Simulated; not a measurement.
**Hf: stress in a strained cell**

Hf is deformed so: equal xx and yy strain of -2 %. What stress and forces result, by LAPW, PAW and all-electron datasets made for the crystal?

Method: DFT PBE, scalar-relativistic.

## 1. The starting structure

The structure is hexagonal, space group P6_3/mmc (No. 194). Conventional cell: a = 3.197 Å, b = 3.197 Å, c = 5.058 Å, α = 90.00°, β = 90.00°, γ = 120.00°. Hf (site symmetry -6m2) has 12 Hf at 3.13 to 3.20 Å as nearest neighbours.

Coordinates:

```
Hf
1.0
     3.19670    0.00000    0.00000
    -1.59835    2.76842    0.00000
     0.00000    0.00000    5.05780
Hf
2
Direct
  0.33333 0.66667 0.25000
  0.66667 0.33333 0.75000
```

Atoms are numbered in the order of the input: Hf1, Hf2.

## 2. The deformed structure

Space group P6_3/mmc before, P6_3/mmc after.

## 3. Full-potential LAPW

The input, input.yaml:

```yaml
crystal:
  lattice:
    - [3.1327645537, 0.0, 0.0]
    - [-1.5663822769, 2.7130536876, 0.0]
    - [0.0, 0.0, 5.0578]
  atoms:
    - { symbol: Hf, position: [0.3333333333, 0.6666666667, 0.25] }
    - { symbol: Hf, position: [0.6666666667, 0.3333333333, 0.75] }
kpoints:
  mp_grid: { grid: [13, 13, 7] }
  band_path:
    path:
      - [0.0, 0.0, 0.0]
      - [0.5, 0.0, 0.0]
      - [0.3333333333, 0.3333333333, 0.0]
      - [0.0, 0.0, 0.0]
      - [0.0, 0.0, 0.5]
      - [0.5, 0.0, 0.5]
      - [0.3333333333, 0.3333333333, 0.5]
      - [0.0, 0.0, 0.5]
      - [0.5, 0.0, 0.5]
    npoints: 5
scf:
  occupations: { method: fermi_dirac, width: 0.05 }
hamiltonian:
  xc: pbe
  pseudopotentials: { kind: all_electron, lapw: { basis_error: 0.0005 } }
output:
  forces: true
  stress: true
  eigenvalues: true
```

Started as:

```
$ dft run input.yaml --threads 1 --pin off --max-ram 3072MiB --backend cpu --events-out ev --progress --plain --runs-dir out
```

The log of the run (excerpt; [...] marks lines left out):

```text
LAPW: plane waves up to 7.843 Å⁻¹, error target 5.0e-4 eV per atom; small_component_spin mean_spin; Hf in spheres of 1.555 Å, 36 of its electrons in bands, Dirac shells []
[...]
Pseudopotentials: kind: all_electron
Pseudopotential: Hf, LAPW, valence charge 36, Koelling and Harmon's equation, gaussian nucleus
Functional definition: PBE
[...]
Crystal: 2 atoms, lattice volume = 42.988 Å³
Basis set: ecut = 234.35524777148808 eV, 337 PW (Γ), exchange–correlation at level 2
Bands: 44, of which v1, the nominal top of the filled ones, is band 36 counted from 1 (35 counted from 0)
Symmetry: 24 space group operations
Space group: P63/mmc (ITA 194), of the structure as read, at distance tolerance 3.5e-5 Å
k-points: 84 of 1183
[...]
SCF iter   1: F=—  HF=-820500.681295 eV  |F-HF|=—  |Δ(HF+E_count)|=         —  Δρ=2.34e-2  dr2=2.03e-1  ethr=2.81e-4  ⟨swp⟩=2.6  Hψ=22920  notcnv=0
[...]
the basis was enlarged: its passes take 651.1 KiB over the memory plan, 1 of 1 planned eigensolver slots
[...]
SCF iter   9: F=-820500.457449 eV  HF=-820500.457449 eV  |F-HF|=1.33e-8  |Δ(HF+E_count)|=   7.11e-8  Δρ=1.03e-5  dr2=4.90e-8  ethr=5.69e-10  ⟨swp⟩=2.0  Hψ=11048  notcnv=0
[...]
NSCF: frozen V_eff on 41 k-points
SCF converged after 9 iterations
Free energy (F): -820500.457449 eV
[...]
E sigma→0 (E₀):  -820500.450530 eV
Entropy (-TS):   -0.013837 eV (-6.918 meV/atom)
Fermi energy:    21.123618 eV
[...]
--- Forces (eV/Å), atoms counted from 1 ---
  atom   1  Hf    -0.00000000     0.00000000     0.00000000
  atom   2  Hf     0.00000000    -0.00000000     0.00000000
[...]
--- Stress (GPa, compression-positive) ---
        6.334642      -0.000000       0.000000
        0.000000       6.334642       0.000000
        0.000000       0.000000       3.760932
  P = ⅓ Tr σ = 5.4767 GPa (54.767 kbar)
--- Band table (eV; the first three rows and the last of 84) ---
[...]
```

It took 20 s on 1 thread of Intel Xeon 6975P-C (Granite Rapids), shared host; peak memory 0.49 GiB.

This run gives: pressure 5.48 GPa; no gap.

## 4. Frozen-core PAW

The input, input.yaml:

```yaml
crystal:
  lattice:
    - [3.1327645537, 0.0, 0.0]
    - [-1.5663822769, 2.7130536876, 0.0]
    - [0.0, 0.0, 5.0578]
  atoms:
    - { symbol: Hf, position: [0.3333333333, 0.6666666667, 0.25] }
    - { symbol: Hf, position: [0.6666666667, 0.3333333333, 0.75] }
kpoints:
  mp_grid: { grid: [13, 13, 7] }
scf:
  occupations: { method: fermi_dirac, width: 0.05 }
hamiltonian:
  xc: pbe
  pseudopotentials: { kind: paw }
output:
  forces: true
  stress: true
  eigenvalues: true
  efg: { contact_densities: true }
```

Started as:

```
$ dft run input.yaml --threads 1 --pin off --max-ram 3072MiB --backend cpu --events-out ev --progress --plain --runs-dir out
```

The log of the run (excerpt; [...] marks lines left out):

```text
Hf: output.efg is read without spin–orbit coupling, which moves field gradients at and beside such atoms by some per cent and up to a factor of two; PAW files take it under magnetization.noncollinear and magnetization.spin_orbit
[...]
Pseudopotentials: kind: paw
Pseudopotential: Hf, paw, valence charge 26, recommended cutoff 420 eV (normal)
[... 1 set-up line as earlier in the session ...]
[...]
Crystal: 2 atoms, lattice volume = 42.988 Å³
Basis set: ecut = 420 eV, 833 PW (Γ), exchange–correlation on 48×48×72 points (8 copies of the dense FFT grid, shifted against one another)
Bands: 32, of which v1, the nominal top of the filled ones, is band 26 counted from 1 (25 counted from 0)
[... 2 set-up lines as earlier in the session ...]
k-points: 84 of 1183
[...]
SCF converged after 6 iterations
Free energy (F): -31442.690830 eV
[...]
E sigma→0 (E₀):  -31442.683908 eV
Entropy (-TS):   -0.013845 eV (-6.922 meV/atom)
Fermi energy:    20.792179 eV
[...]
--- Forces (eV/Å), atoms counted from 1 ---
  atom   1  Hf    -0.00000000    -0.00000000     0.00000000
  atom   2  Hf     0.00000000     0.00000000     0.00000000
[...]
--- Stress (GPa, compression-positive) ---
        6.310490       0.000000       0.000000
        0.000000       6.310490       0.000000
        0.000000       0.000000       3.735949
  P = ⅓ Tr σ = 5.4523 GPa (54.523 kbar)
--- PAW observables at the nuclei: V_zz in 10²¹ V/m², potentials from the cell's mean, atoms counted from 1 ---
  atom   1  Hf V_zz =    +7.858812   η = 0.0000   by run symmetry: allowed
            electrostatic potential = -14184.545326 V   contact ρ = 7528693.716858 e/Å³
  atom   2  Hf V_zz =    +7.858812   η = 0.0000   by run symmetry: allowed
            electrostatic potential = -14184.545326 V   contact ρ = 7528693.716858 e/Å³
--- Band table (eV; the first three rows and the last of 84) ---
[...]
```

It took 3.5 s on 1 thread of Intel Xeon 6975P-C (Granite Rapids), shared host; peak memory 0.46 GiB.

Result: pressure 5.45 GPa; no gap; Vzz Hf1 7.86 (η = 0.00) (10²¹ V/m²).

## 5. Datasets made for this crystal

input.yaml: that of step 4 with these lines changed.

```diff
@@ -14,3 +14,3 @@
   xc: pbe
-  pseudopotentials: { kind: paw }
+  pseudopotentials: { kind: all_electron, datasets: crystal }
 output:
```

Started as:

```
$ dft run input.yaml --threads 1 --pin off --max-ram 3072MiB --backend cpu --events-out ev --progress --plain --runs-dir out
```

The log of the run (excerpt; [...] marks lines left out):

```text
[...]
band count auto-derived: 35 (N_el = 52.0; filled up to band 26; 32 by the electrons, moments and atoms)
Hf: output.efg is read without spin–orbit coupling, which moves field gradients at and beside such atoms by some per cent and up to a factor of two; PAW files take it under magnetization.noncollinear and magnetization.spin_orbit
[...]
[... 1 set-up line as earlier in the session ...]
Pseudopotential: Hf, paw, valence charge 26, recommended cutoff 400 eV (normal), Koelling and Harmon's equation, gaussian nucleus
[... 1 set-up line as earlier in the session ...]
[...]
Crystal: 2 atoms, lattice volume = 42.988 Å³
Basis set: ecut = 400 eV, 785 PW (Γ), exchange–correlation on 48×48×72 points (8 copies of the dense FFT grid, shifted against one another)
Bands: 35, of which v1, the nominal top of the filled ones, is band 26 counted from 1 (25 counted from 0)
[... 1 set-up line as earlier in the session ...]
[...]
Fermi energy:    21.123564 eV
[...]
  The terms above E_closure are by the made datasets' own strengths, without shells solved beside the bands.
--- Forces (eV/Å), atoms counted from 1 ---
  atom   1  Hf    -0.00000000     0.00000000     0.00000000
  atom   2  Hf     0.00000000    -0.00000000     0.00000000
[...]
--- Stress (GPa, compression-positive) ---
        6.333054      -0.000000       0.000000
       -0.000000       6.333054       0.000000
        0.000000       0.000000       3.759179
  P = ⅓ Tr σ = 5.4751 GPa (54.751 kbar)
--- PAW observables at the nuclei: V_zz in 10²¹ V/m², potentials from the cell's mean, atoms counted from 1 ---
  atom   1  Hf V_zz =    +7.824113   η = 0.0000   by run symmetry: allowed
            electrostatic potential = -14184.534575 V   contact ρ = 7525289.495656 e/Å³
  atom   2  Hf V_zz =    +7.824113   η = 0.0000   by run symmetry: allowed
            electrostatic potential = -14184.534575 V   contact ρ = 7525289.495656 e/Å³
--- Band table (eV; the first three rows and the last of 84) ---
[...]
```

Run time: 14 s. Hardware: 1 thread of Intel Xeon 6975P-C (Granite Rapids), shared host; peak memory 0.75 GiB.

In short: pressure 5.48 GPa; no gap; Vzz Hf1 7.82 (η = 0.00) (10²¹ V/m²).

## 6. Side by side

Stress (GPa, compression positive):

```csv
method,xx,yy,zz,yz,xz,xy
LAPW,6.33,6.33,3.76,0.00,0.00,0.00
PAW,6.31,6.31,3.74,0.00,0.00,0.00
crystal datasets,6.33,6.33,3.76,0.00,0.00,0.00
```

| method | pressure (GPa) | Vzz Hf1 (10²¹ V/m²) | SCF cycles, all passes |
| --- | --- | --- | --- |
| LAPW | 5.48 | – | 9 |
| PAW | 5.45 | 7.86 | 6 |
| crystal datasets | 5.48 | 7.82 | 9 |

## 7. Results

| quantity | value |
| --- | --- |
| pressure | LAPW 5.48, PAW 5.45, crystal datasets 5.48 GPa |
| largest shear or deviatoric stress (LAPW) | 1.72 GPa |

In words: The largest part of the stress beyond the pressure is 1.72 GPa in size, in the zz component; the atoms are carried along and not relaxed. No run of the undeformed cell stands beside it, so the pressure holds what the given cell had before the change. PAW: stress within 0.02 GPa of LAPW. Crystal datasets: stress within 0.01 GPa of LAPW. Spin-orbit coupling is left out, though the cell holds Hf; in elements this heavy it can shift bands and gaps by tenths of an eV.
